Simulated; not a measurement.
# ScPt: stress in a strained cell

ScPt is deformed so: xy engineering shear strain of -2 %. What stress and forces result, by LAPW, PAW and all-electron datasets made for the crystal?

Program: an electronic-structure code. Level of theory: DFT PBE, scalar-relativistic. These are calculated values, not measurements.

### 1 The structure to begin with

It takes space group Pm-3m (No. 221, cubic). The conventional cell has a = 3.270 Å, b = 3.270 Å, c = 3.270 Å, α = 90.00°, β = 90.00°, γ = 90.00°. Around Sc (site symmetry m-3m) lie 8 Pt at 2.83 Å. Around Pt (site symmetry m-3m) lie 8 Sc at 2.83 Å.

Coordinates:

```xyz
2
Lattice="3.2700 0.0000 0.0000 0.0000 3.2700 0.0000 0.0000 0.0000 3.2700" Properties=species:S:1:pos:R:3 pbc="T T T"
Sc    1.6350    1.6350    1.6350
Pt    0.0000    0.0000    0.0000
```

Atoms are numbered in the order of the input: Sc1, Pt2.

### 2 After the deformation

Space group Pm-3m before, Cmmm after.

### 3 All-electron LAPW

input.yaml reads:

```yaml
crystal:
  lattice:
    - [3.27, -0.0327, 0.0]
    - [-0.0327, 3.27, 0.0]
    - [0.0, 0.0, 3.27]
  atoms:
    - { symbol: Sc, position: [0.5, 0.5, 0.5] }
    - { symbol: Pt, position: [0.0, 0.0, 0.0] }
kpoints:
  mp_grid: { grid: [10, 10, 10] }
scf:
  occupations: { method: fermi_dirac, width: 0.05 }
hamiltonian:
  xc: pbe
  pseudopotentials: { kind: all_electron, lapw: { basis_error: 0.00025 } }
output:
  forces: true
  stress: true
  eigenvalues: true
```

Started as:

```sh
$ dft run input.yaml --threads 1 --pin off --max-ram 2048MiB --backend cpu --events-out ev --progress --plain --runs-dir out
```

Standard output, shortened:

```text
LAPW: plane waves up to 8.568 Å⁻¹, error target 2.5e-4 eV per atom; small_component_spin mean_spin; Sc in spheres of 1.362 Å, 17 of its electrons in bands, Dirac shells []; Pt in spheres of 1.451 Å, 42 of its electrons in bands, Dirac shells []
[...]
Pseudopotentials: kind: all_electron
Pseudopotential: Sc, LAPW, valence charge 17, Koelling and Harmon's equation, gaussian nucleus
Pseudopotential: Pt, LAPW, valence charge 42, Koelling and Harmon's equation, gaussian nucleus
Functional definition: PBE
[...]
Crystal: 2 atoms, lattice volume = 34.962 Å³
Basis set: ecut = 279.67375888318753 eV, 369 PW (Γ), exchange–correlation at level 2
Bands: 36, of which v1, the nominal top of the filled ones, is band 30 counted from 1 (29 counted from 0)
Symmetry: 8 space group operations
Space group: Cmmm (ITA 65), of the structure as read, at distance tolerance 3.3e-5 Å
k-points: 186 of 1000
[...]
SCF iter   1: F=—  HF=-521755.988889 eV  |F-HF|=—  |Δ(HF+E_count)|=         —  Δρ=3.46e-2  dr2=4.26e-1  ethr=7.21e-4  ⟨swp⟩=2.2  Hψ=42475  notcnv=0
[...]
the basis was enlarged: its passes take 350.6 KiB over the memory plan, 1 of 1 planned eigensolver slots
[...]
SCF iter  11: F=-521755.282419 eV  HF=-521755.282419 eV  |F-HF|=2.33e-10  |Δ(HF+E_count)|=   2.40e-8  Δρ=3.57e-6  dr2=4.88e-9  ethr=1.69e-10  ⟨swp⟩=2.0  Hψ=20055  notcnv=0
[...]
SCF converged after 11 iterations
Free energy (F): -521755.282419 eV
[...]
E sigma→0 (E₀):  -521755.275293 eV
Entropy (-TS):   -0.014251 eV (-7.125 meV/atom)
Fermi energy:    19.829666 eV
[...]
--- Forces (eV/Å), atoms counted from 1 ---
  atom   1  Sc     0.00000000     0.00000000     0.00000000
  atom   2  Pt     0.00000000     0.00000000     0.00000000
[...]
--- Stress (GPa, compression-positive) ---
        4.738848       1.135217       0.000000
        1.135217       4.738848       0.000000
        0.000000       0.000000       4.754529
  P = ⅓ Tr σ = 4.7441 GPa (47.441 kbar)
--- Band table (eV; the first three rows and the last of 186) ---
[...]
```

Wall time 80 s (1 thread of Arm Neoverse V1, shared host); peak memory 0.84 GiB.

Result: pressure 4.74 GPa; no gap.

### 4 PAW with frozen cores

input.yaml: that of step 3 with these lines changed.

```diff
@@ -14,3 +14,3 @@
   xc: pbe
-  pseudopotentials: { kind: all_electron, lapw: { basis_error: 0.00025 } }
+  pseudopotentials: { kind: paw }
 output:
@@ -19 +19,6 @@
   eigenvalues: true
+  efg: { contact_densities: true }
+  write_density: true
+  write_potential: true
+  elf: true
+  volumetric_format: npy
```

Started as:

```sh
$ dft run input.yaml --threads 1 --pin off --max-ram 2048MiB --backend cpu --events-out ev --progress --plain --runs-dir out
```

Standard output, shortened:

```text
Pt: output.efg is read without spin–orbit coupling, which moves field gradients at and beside such atoms by some per cent and up to a factor of two; PAW files take it under magnetization.noncollinear and magnetization.spin_orbit
[...]
Pseudopotentials: kind: paw
Pseudopotential: Sc, paw, valence charge 11, recommended cutoff 420 eV (normal)
Pseudopotential: Pt, paw, valence charge 18, recommended cutoff 420 eV (normal)
[... 1 set-up line as earlier in the session ...]
[...]
Crystal: 2 atoms, lattice volume = 34.962 Å³
Basis set: ecut = 420 eV, 707 PW (Γ), exchange–correlation on 48×48×48 points (8 copies of the dense FFT grid, shifted against one another)
Bands: 19, of which v1, the nominal top of the filled ones, is band 15 counted from 1 (14 counted from 0)
[... 2 set-up lines as earlier in the session ...]
k-points: 186 of 1000
[...]
  atom   1  Sc     0.00000000     0.00000000     0.00000000
  atom   2  Pt     0.00000000     0.00000000     0.00000000
[...]
--- Stress (GPa, compression-positive) ---
        4.729556       1.134479      -0.000000
        1.134479       4.729556       0.000000
       -0.000000       0.000000       4.745206
  P = ⅓ Tr σ = 4.7348 GPa (47.348 kbar)
--- PAW observables at the nuclei: V_zz in 10²¹ V/m², potentials from the cell's mean, atoms counted from 1 ---
  atom   1  Sc V_zz =    -0.130074   η = 0.9718   by run symmetry: allowed
            electrostatic potential = -2378.347863 V   contact ρ = 48561.023723 e/Å³
  atom   2  Pt V_zz =    +1.799245   η = 0.9913   by run symmetry: allowed
            electrostatic potential = -16119.934337 V   contact ρ = 12084751.423037 e/Å³
--- Band table (eV; the first three rows and the last of 186) ---
  k-point 0: bands = ["-81.4174", "-35.6363", "-35.6271", "-35.6179", "-32.6318", "-11.1584", "-11.1560", "-11.1535", "9.1121", "11.9810", "11.9843", "14.2992", "14.3679", "14.4410", "18.6780", "18.6805", "20.5982", "20.6596", "20.7293"]
[...]
```

Wall time 9.6 s (1 thread of Arm Neoverse V1, shared host); peak memory 0.44 GiB.

In short: pressure 4.73 GPa; no gap; Vzz Sc1 -0.13 (η = 0.97), Pt2 1.80 (η = 0.99) (10²¹ V/m²).

The fields are shown in the conventional cell of this run's space group, carried over from its grid by interpolation.

Density in a lattice plane of the grid's cell (edges 4.58 and 3.27 Å, at 0.000 of the third edge), which holds Sc and Pt.

Ten even steps from '0' (0.11 e/Å³) to '9' (12.09 e/Å³):
```
886310000000000000001368
654210000000000000001245
221100000000000000000112
000000000001110000000000
000000000123432100000000
000000000245554200000000
000000001245654210000000
000000000245554200000000
000000000123432100000000
000000000001110000000000
221100000000000000000112
654210000000000000001245
886310000000000000001368
997420000000000000002479
```
Columns run along the first of these edges and rows up along the second, over one cell in 24 and 14 even steps from the bottom left corner. Atoms in the plane (fractional): Sc at (0.50, 0.50), Pt at (0.00, 0.00).

ELF in the same plane.

Ten even steps from '0' (0.06) to '9' (0.75):
```
888764444210001244446788
887654432100000123445678
666544321012221012344566
444443211467876411234444
333343104899899840134333
333331017984248971013333
333331028971017982013333
333331017984248971013333
333343104899899840134333
444443211467876411234444
666544321012221012344566
887654432100000123445678
888764444210001244446788
898864444321112344446889
```
Columns run along the first of these edges and rows up along the second, over one cell in 24 and 14 even steps from the bottom left corner. Atoms in the plane (fractional): Sc at (0.50, 0.50), Pt at (0.00, 0.00).

Both are smooth fields of the valence electrons: close to the nuclei they are not physical.

### 5 Datasets made for this crystal

input.yaml: that of step 4 with these lines changed.

```diff
@@ -14,3 +14,3 @@
   xc: pbe
-  pseudopotentials: { kind: paw }
+  pseudopotentials: { kind: all_electron, datasets: crystal }
 output:
@@ -20,5 +20 @@
   efg: { contact_densities: true }
-  write_density: true
-  write_potential: true
-  elf: true
-  volumetric_format: npy
```

Started as:

```sh
$ dft run input.yaml --threads 1 --pin off --max-ram 2048MiB --backend cpu --events-out ev --progress --plain --runs-dir out
```

Standard output, shortened:

```text
[...]
band count auto-derived: 21 (N_el = 29.0; filled up to band 15; 19 by the electrons, moments and atoms)
Pt: output.efg is read without spin–orbit coupling, which moves field gradients at and beside such atoms by some per cent and up to a factor of two; PAW files take it under magnetization.noncollinear and magnetization.spin_orbit
[...]
[... 1 set-up line as earlier in the session ...]
Pseudopotential: Sc, paw, valence charge 11, recommended cutoff 260 eV (normal), Koelling and Harmon's equation, gaussian nucleus
Pseudopotential: Pt, paw, valence charge 18, recommended cutoff 260 eV (normal), Koelling and Harmon's equation, gaussian nucleus
[... 1 set-up line as earlier in the session ...]
[...]
Crystal: 2 atoms, lattice volume = 34.962 Å³
Basis set: ecut = 260 eV, 341 PW (Γ), exchange–correlation on 36×36×36 points (8 copies of the dense FFT grid, shifted against one another)
[...]
  atom   1  Sc    -0.00000000     0.00000000     0.00000000
  atom   2  Pt     0.00000000     0.00000000     0.00000000
[...]
--- Stress (GPa, compression-positive) ---
        4.740622       1.135096       0.000000
        1.135096       4.740622       0.000000
        0.000000       0.000000       4.756063
  P = ⅓ Tr σ = 4.7458 GPa (47.458 kbar)
--- PAW observables at the nuclei: V_zz in 10²¹ V/m², potentials from the cell's mean, atoms counted from 1 ---
  atom   1  Sc V_zz =    -0.135845   η = 0.9731   by run symmetry: allowed
            electrostatic potential = -2378.259081 V   contact ρ = 48606.813729 e/Å³
  atom   2  Pt V_zz =    +1.830650   η = 0.9895   by run symmetry: allowed
            electrostatic potential = -16120.028121 V   contact ρ = 12077820.597855 e/Å³
--- Band table (eV; the first three rows and the last of 186) ---
  k-point 0: bands = ["-78.8249", "-33.0417", "-33.0330", "-33.0244", "-30.0453", "-8.5710", "-8.5687", "-8.5662", "11.6998", "14.5695", "14.5728", "16.8891", "16.9576", "17.0305", "21.2675", "21.2700", "23.1876", "23.2491", "23.3188"]
[...]
```

Run time: 26 s. Hardware: 1 thread of Arm Neoverse V1, shared host; peak memory 0.67 GiB.

In short: pressure 4.75 GPa; no gap; Vzz Sc1 -0.14 (η = 0.97), Pt2 1.83 (η = 0.99) (10²¹ V/m²).

### 6 Side by side

Stress (GPa, compression positive):

```tsv
method	xx	yy	zz	yz	xz	xy
LAPW	4.74	4.74	4.75	0.00	0.00	1.14
PAW	4.73	4.73	4.75	0.00	0.00	1.13
crystal datasets	4.74	4.74	4.76	0.00	0.00	1.14
```

| method | pressure (GPa) | Vzz Sc1 (10²¹ V/m²) | Vzz Pt2 (10²¹ V/m²) | SCF cycles, by the record's count | time |
| --- | --- | --- | --- | --- | --- |
| LAPW | 4.74 | – | – | 11 | 80 s |
| PAW | 4.73 | -0.13 | 1.80 | 6 | 9.6 s |
| crystal datasets | 4.75 | -0.14 | 1.83 | 10 | 26 s |

### 7 Results

```
                                 quantity                                           value
                                 pressure  LAPW 4.74, PAW 4.73, crystal datasets 4.75 GPa
largest shear or deviatoric stress (LAPW)                                        1.14 GPa
```

In words: The largest part of the stress beyond the pressure is 1.14 GPa in size, in the xy component; the atoms are carried along and not relaxed. No run of the undeformed cell stands beside it, so pressure and stress hold what the given cell had before the change, as far as its symmetry allows. PAW: stress within 0.01 GPa of LAPW. Crystal datasets: stress within 0.01 GPa of LAPW. Spin-orbit coupling is left out, though the cell holds Pt; in elements this heavy it can shift bands and gaps by tenths of an eV.
